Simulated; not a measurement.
# CH5AlBN: a spread of methods and bases, part 2 of 2

Gaussian basis; the settings change from run to run. The steps go on from the part before.

## (6) B97M-V/def2-TZVPP

Set apart from the defaults: atoms shaken by 0.08 Å.

in.yaml

```yaml
crystal:
  periodic: [false, false, false]
  atoms:
    - {symbol: N, position_ang: [-0.741014, 1.597691, -1.262835]}
    - {symbol: Al, position_ang: [0.432610, 0.308193, -0.690463]}
    - {symbol: B, position_ang: [1.383124, -1.026226, 0.399982]}
    - {symbol: C, position_ang: [-0.037286, -1.065545, 0.841173]}
    - {symbol: H, position_ang: [-0.818598, 2.056616, -2.213936]}
    - {symbol: H, position_ang: [-1.555425, 1.862232, -0.712629]}
    - {symbol: H, position_ang: [2.271091, -1.530672, 0.762533]}
    - {symbol: H, position_ang: [-0.911814, -0.567757, 0.389496]}
    - {symbol: H, position_ang: [-0.308741, -1.604784, 1.857793]}
basis:
  gaussian: {orbitals: def2-TZVPP}
hamiltonian: {xc: {name: B97M-V}}
output: {forces: true}
```

Command:

```
dft run in.yaml --threads 2 --pin off --events-out ev --progress --plain --max-ram 4352MiB
```

The program printed (excerpt; [...] marks lines left out):

```text
Functional definition: B97M-V
  name "B97M-V"
  cite "Mardirossian & Head-Gordon, J. Chem. Phys. 142, 074111 (2015) doi:10.1063/1.4907719"
  cite "Becke, J. Chem. Phys. 107, 8554 (1997) doi:10.1063/1.475007"
  cite "Vydrov & Van Voorhis, J. Chem. Phys. 133, 244103 (2010) doi:10.1063/1.3521275"
  # Of w^i u^j: cxij and so on, Table III.
[...]
  gx(w, u) = cx00 + cx01*u + cx02*u^2 + (cx10 + cx11*u)*w
  gss(w, u) = css00 + css02*u^2 + css10*w + (css32*w^3 + css42*w^4)*u^2
  gos(w, u) = cos00 + cos01*u + cos03*u^3 + cos10*w + cos32*w^3*u^2
[...]
      + integral(e_c_pw_mod_opposite_spin*gos(b97_w_opposite, b97_u_opposite)) + vv10(b, c)
1068 factors; their error is unknown
[...]
mean field -9880.48908212 eV, -363.1012765319 hartree, gradient 5.5e-5 eV, S^2 0.000000; 0 other end points of the search recorded, 0 dependent functions left out
[...]
reference -9880.48914578 eV, -363.1012788714 hartree; 18, 18 occupied and 187, 187 virtual orbitals, 1068 factors
Total energy: -9880.48914578 eV, -363.1012788714 hartree
Atom 0 at    -0.741014     1.597691    -1.262835 Å, force     0.138333     0.027806    -0.994468 eV/Å
Atom 1 at     0.432610     0.308193    -0.690463 Å, force    -0.476767     1.106210    -0.576010 eV/Å
Atom 2 at     1.383124    -1.026226     0.399982 Å, force    -3.530683     1.373903    -1.219331 eV/Å
Atom 3 at    -0.037286    -1.065545     0.841173 Å, force     0.810202    -0.876355     2.010838 eV/Å
Atom 4 at    -0.818598     2.056616    -2.213936 Å, force     0.299583    -1.070660     1.982607 eV/Å
Atom 5 at    -1.555425     1.862232    -0.712629 Å, force     0.438196    -0.129349    -0.370480 eV/Å
Atom 6 at     2.271091    -1.530672     0.762533 Å, force     2.491690    -1.284641     1.038388 eV/Å
Atom 7 at    -0.911814    -0.567757     0.389496 Å, force    -0.252356    -0.292869     0.354355 eV/Å
Atom 8 at    -0.308741    -1.604784     1.857793 Å, force     0.081802     1.145955    -2.225899 eV/Å
Dipole moment:    -0.387499     0.374625    -0.242727 e Å
```

Wall time 10 s (2 threads of Arm Neoverse V2, shared host); peak memory 0.28 GiB.

Largest force 3.980 eV/Å, dipole 2.84 D.

## (7) HF/cc-pVDZ

Options: charge -1, multiplicity 2, density fitting with def2-universal-jkfit.

in.yaml

```yaml
crystal:
  periodic: [false, false, false]
  atoms:
    - {symbol: N, position_ang: [-0.735334, 1.527428, -1.173953]}
    - {symbol: Al, position_ang: [0.466276, 0.357920, -0.622216]}
    - {symbol: B, position_ang: [1.356704, -1.082574, 0.366428]}
    - {symbol: C, position_ang: [0.023957, -1.015275, 0.966797]}
    - {symbol: H, position_ang: [-0.685834, 2.003842, -2.059966]}
    - {symbol: H, position_ang: [-1.540785, 1.841034, -0.656741]}
    - {symbol: H, position_ang: [2.362229, -1.602785, 0.716683]}
    - {symbol: H, position_ang: [-0.900218, -0.568682, 0.546527]}
    - {symbol: H, position_ang: [-0.258496, -1.507209, 1.899140]}
basis:
  gaussian: {orbitals: cc-pVDZ, fitting: {mean_field: def2-universal-jkfit}}
total_charge: -1
magnetization: {spin_polarized: true, initial_magnetization: 1}
hamiltonian: {xc: {name: HF}}
output: {forces: true}
```

Launched as before.

The program printed (excerpt; [...] marks lines left out):

```text
Functional definition: HF
  name "HF"
  cite "Fock, Z. Phys. 61, 126 (1930) doi:10.1007/BF01340294"
  parent pbe
[...]
445 factors; integrals over basis functions are off by at most 2.3e-1 eV
[...]
mean field -9843.19478884 eV, -361.7307365326 hartree, gradient 2.5e-5 eV, S^2 0.769237; 3 other end points of the search recorded, 0 dependent functions left out
[...]
reference -9843.19478884 eV, -361.7307365326 hartree; 19, 18 occupied and 66, 67 virtual orbitals, 445 factors
Total energy: -9843.19478884 eV, -361.7307365326 hartree
Atom 0 at    -0.735334     1.527428    -1.173953 Å, force    -2.060852     0.688696     0.368954 eV/Å
Atom 1 at     0.466276     0.357920    -0.622216 Å, force     2.949189     0.982480    -2.492913 eV/Å
Atom 2 at     1.356704    -1.082574     0.366428 Å, force    -0.428895    -0.333663    -0.276749 eV/Å
Atom 3 at     0.023957    -1.015275     0.966797 Å, force    -0.293357    -0.870038     1.429208 eV/Å
Atom 4 at    -0.685834     2.003842    -2.059966 Å, force     0.255978    -0.212942     0.346490 eV/Å
Atom 5 at    -1.540785     1.841034    -0.656741 Å, force    -0.345105     0.117946    -0.095133 eV/Å
Atom 6 at     2.362229    -1.602785     0.716683 Å, force     0.242775    -0.341859     0.496004 eV/Å
Atom 7 at    -0.900218    -0.568682     0.546527 Å, force     0.058598    -0.081737    -0.128755 eV/Å
Atom 8 at    -0.258496    -1.507209     1.899140 Å, force    -0.378332     0.051116     0.352893 eV/Å
Dipole moment:    -1.016997     0.279549     0.231337 e Å
```

Wall time 2.4 s (2 threads of Arm Neoverse V2, shared host).

Largest force 3.985 eV/Å, ⟨S²⟩ 0.769.

## (8) wB97M-V/6-31++G**

This run has atoms shaken by 0.08 Å, the search for lower states set to off.

in.yaml

```yaml
crystal:
  periodic: [false, false, false]
  atoms:
    - {symbol: N, position_ang: [-0.824181, 1.632245, -1.238361]}
    - {symbol: Al, position_ang: [0.468533, 0.393693, -0.599477]}
    - {symbol: B, position_ang: [1.245541, -1.037051, 0.549462]}
    - {symbol: C, position_ang: [-0.020684, -0.976370, 0.933846]}
    - {symbol: H, position_ang: [-0.767739, 2.029247, -2.083105]}
    - {symbol: H, position_ang: [-1.502936, 1.649945, -0.574356]}
    - {symbol: H, position_ang: [2.353650, -1.632340, 0.780384]}
    - {symbol: H, position_ang: [-0.960405, -0.472872, 0.648504]}
    - {symbol: H, position_ang: [-0.289662, -1.404078, 1.819334]}
basis:
  gaussian: {orbitals: "6-31++G**"}
hamiltonian: {xc: {name: wB97M-V}}
scf: {lower_state_search: off}
output: {forces: true}
```

Launched as before.

The program printed (excerpt; [...] marks lines left out):

```text
Functional definition: wB97M-V
  name "wB97M-V"
  cite "Mardirossian & Head-Gordon, J. Chem. Phys. 144, 214110 (2016) doi:10.1063/1.4952647"
  cite "Becke, J. Chem. Phys. 107, 8554 (1997) doi:10.1063/1.475007"
  cite "Vydrov & Van Voorhis, J. Chem. Phys. 133, 244103 (2010) doi:10.1063/1.3521275"
  # Of w^i u^j: cxij and so on, Table III.
[...]
  gx(w, u) = 1 - cx + cx01*u + cx10*w
  gss(w, u) = css00 + css04*u^4 + css10*w + css20*w^2 + css43*w^4*u^3
  gos(w, u) = cos00 + cos10*w + (cos20 + cos21*u)*w^2 + (cos60 + cos61*u)*w^6
[...]
      + integral(e_c_pw_mod_opposite_spin*gos(b97_w_opposite, b97_u_opposite)) + vv10(b, c)
[...]
972 factors; integrals over basis functions are off by at most 8.9e-4 eV
289 factors; integrals over basis functions are off by at most 1.2e-5 eV
[...]
Atom 0 at    -0.824181     1.632245    -1.238361 Å, force     4.649478    -4.530076     3.294538 eV/Å
Atom 1 at     0.468533     0.393693    -0.599477 Å, force    -0.477830     1.258666    -1.314874 eV/Å
Atom 2 at     1.245541    -1.037051     0.549462 Å, force     8.040862    -0.753468    -2.790572 eV/Å
Atom 3 at    -0.020684    -0.976370     0.933846 Å, force    -5.803925     1.219899     0.964128 eV/Å
Atom 4 at    -0.767739     2.029247    -2.083105 Å, force    -0.625244     2.188997    -3.569219 eV/Å
Atom 5 at    -1.502936     1.649945    -0.574356 Å, force    -3.219070     1.132892     1.295673 eV/Å
Atom 6 at     2.353650    -1.632340     0.780384 Å, force    -1.781112     0.891242    -0.024808 eV/Å
Atom 7 at    -0.960405    -0.472872     0.648504 Å, force     0.154545     0.271534    -0.591016 eV/Å
Atom 8 at    -0.289662    -1.404078     1.819334 Å, force    -0.937703    -1.679687     2.736150 eV/Å
Dipole moment:    -0.349783     0.335405    -0.123458 e Å
Checks for a lower state left out: stability, starts, cluster_reference, orbital_swaps, neighbouring_geometries, increment
```

It took 6 s on 2 threads of Arm Neoverse V2, shared host.

Largest force 8.545 eV/Å, dipole 2.40 D.

## (9) PBE/6-31G*

This run has charge +1, multiplicity 2, atoms shaken by 0.03 Å, D3(BJ) with three-body dispersion, high accuracy.

in.yaml

```yaml
crystal:
  periodic: [false, false, false]
  atoms:
    - {symbol: N, position_ang: [-0.781134, 1.529426, -1.168525]}
    - {symbol: Al, position_ang: [0.444199, 0.371551, -0.617670]}
    - {symbol: B, position_ang: [1.375063, -1.060311, 0.381451]}
    - {symbol: C, position_ang: [0.018307, -1.050496, 0.952056]}
    - {symbol: H, position_ang: [-0.689276, 1.983066, -2.029371]}
    - {symbol: H, position_ang: [-1.535379, 1.818514, -0.638319]}
    - {symbol: H, position_ang: [2.320845, -1.578879, 0.739954]}
    - {symbol: H, position_ang: [-0.890543, -0.548690, 0.585194]}
    - {symbol: H, position_ang: [-0.269666, -1.467575, 1.850864]}
basis:
  gaussian: {orbitals: "6-31G*"}
total_charge: 1
magnetization: {spin_polarized: true, initial_magnetization: 1}
hamiltonian: {xc: {name: PBE}, dispersion: d3bjatm}
accuracy: high
```

Same command.

The program printed:

```text
Functional definition: PBE
  name "PBE"
  cite "Perdew, Burke & Ernzerhof, Phys. Rev. Lett. 77, 3865 (1996) doi:10.1103/PhysRevLett.77.3865"
  parent pbe
  parameter kappa = 0.804
  parameter beta = 0.06672455060314922
  exchange = pbe_x(kappa = kappa, mu = beta*pi^2/3)
  correlation = pbe_c(beta = beta)
1679 factors; integrals over basis functions are off by at most 3.1e-9 eV
mean field evaluation 1: about -9836.7883 eV, gradient 7.6e1 eV
mean field evaluation 2: about -9748.2978 eV, gradient 1.2e2 eV
mean field evaluation 4: about -9852.1286 eV, gradient 3.8e1 eV
mean field evaluation 8: about -9863.2799 eV, gradient 1.0e0 eV
mean field evaluation 16: about -9863.2838 eV, gradient 2.7e-3 eV
mean field evaluation 32: about -9862.7764 eV, gradient 4.7e0 eV
mean field -9863.28380648 eV, -362.4689943143 hartree, gradient 2.5e-8 eV, S^2 0.758264; 4 other end points of the search recorded, 0 dependent functions left out
reference -9863.28381015 eV, -362.4689944491 hartree; 18, 17 occupied and 56, 57 virtual orbitals, 1679 factors
Total energy: -9863.43274720 eV, -362.4744677848 hartree
```

It took 5 s on 2 threads of Arm Neoverse V2, shared host; peak memory 0.25 GiB.

⟨S²⟩ 0.758.

## (10) B3LYP5/6-31G

Set apart from the defaults: charge +1, multiplicity 2, high accuracy.

in.yaml

```yaml
crystal:
  periodic: [false, false, false]
  atoms:
    - {symbol: N, position_ang: [-0.735334, 1.527428, -1.173953]}
    - {symbol: Al, position_ang: [0.466276, 0.357920, -0.622216]}
    - {symbol: B, position_ang: [1.356704, -1.082574, 0.366428]}
    - {symbol: C, position_ang: [0.023957, -1.015275, 0.966797]}
    - {symbol: H, position_ang: [-0.685834, 2.003842, -2.059966]}
    - {symbol: H, position_ang: [-1.540785, 1.841034, -0.656741]}
    - {symbol: H, position_ang: [2.362229, -1.602785, 0.716683]}
    - {symbol: H, position_ang: [-0.900218, -0.568682, 0.546527]}
    - {symbol: H, position_ang: [-0.258496, -1.507209, 1.899140]}
basis:
  gaussian: {orbitals: 6-31G}
total_charge: 1
magnetization: {spin_polarized: true, initial_magnetization: 1}
hamiltonian: {xc: {name: B3LYP5}}
accuracy: high
```

The command is unchanged.

The program printed (excerpt; [...] marks lines left out):

```text
Functional definition: B3LYP5
  name "B3LYP5"
  cite "Stephens, Devlin, Chabalowski & Frisch, J. Phys. Chem. 98, 11623 (1994) doi:10.1021/j100096a001"
  cite "Becke, Phys. Rev. A 38, 3098 (1988) doi:10.1103/PhysRevA.38.3098"
  cite "Lee, Yang & Parr, Phys. Rev. B 37, 785 (1988) doi:10.1103/PhysRevB.37.785"
  cite "Vosko, Wilk & Nusair, Can. J. Phys. 58, 1200 (1980) doi:10.1139/p80-159"
[...]
1311 factors; integrals over basis functions are off by at most 3.9e-9 eV
[...]
mean field -9867.73939719 eV, -362.6327342526 hartree, gradient 8.0e-8 eV, S^2 0.762105; 4 other end points of the search recorded, 0 dependent functions left out
reference -9867.73943550 eV, -362.6327356606 hartree; 18, 17 occupied and 32, 33 virtual orbitals, 1311 factors
Total energy: -9867.73943550 eV, -362.6327356606 hartree
```

It took 6 s on 2 threads of Arm Neoverse V2, shared host.

⟨S²⟩ 0.762.

## (11) The runs in one table

```
             level  charge  multiplicity              geometry  functions  energy (eV)   time
  B2GP-PLYP/STO-3G       0             3                shaken         29    -9741.353  2.8 s
  SPW92/def2-mTZVP      -1             2               relaxed         94    -9822.251  1.6 s
r2SCAN/aug-cc-pVTZ       0             1  scaled, point charge        303    -9870.679   12 s
 B97M-V/cc-pVTZ-DK       0             3               relaxed        194    -9890.690   31 s
 B97M-V/def2-TZVPP       0             1                shaken        205    -9880.489   10 s
        HF/cc-pVDZ      -1             2               relaxed         85    -9843.195  2.4 s
 wB97M-V/6-31++G**       0             1                shaken        110    -9877.272    6 s
        PBE/6-31G*       1             2                shaken         74    -9863.433    5 s
      B3LYP5/6-31G       1             2               relaxed         50    -9867.739    6 s
```

## (12) Outcome

What follows sums up all 2 parts.

| quantity | value |
| --- | --- |
| runs | 9 |
| quickest | SPW92/def2-mTZVP, 1.6 s |
| slowest | B97M-V/cc-pVTZ-DK, 31 s |

The runs differ in state or geometry as well as level, so their energies can't be set against each other. Run time spans a factor of 19, from SPW92/def2-mTZVP to B97M-V/cc-pVTZ-DK. The jobs differ in tasks and options as well as level.
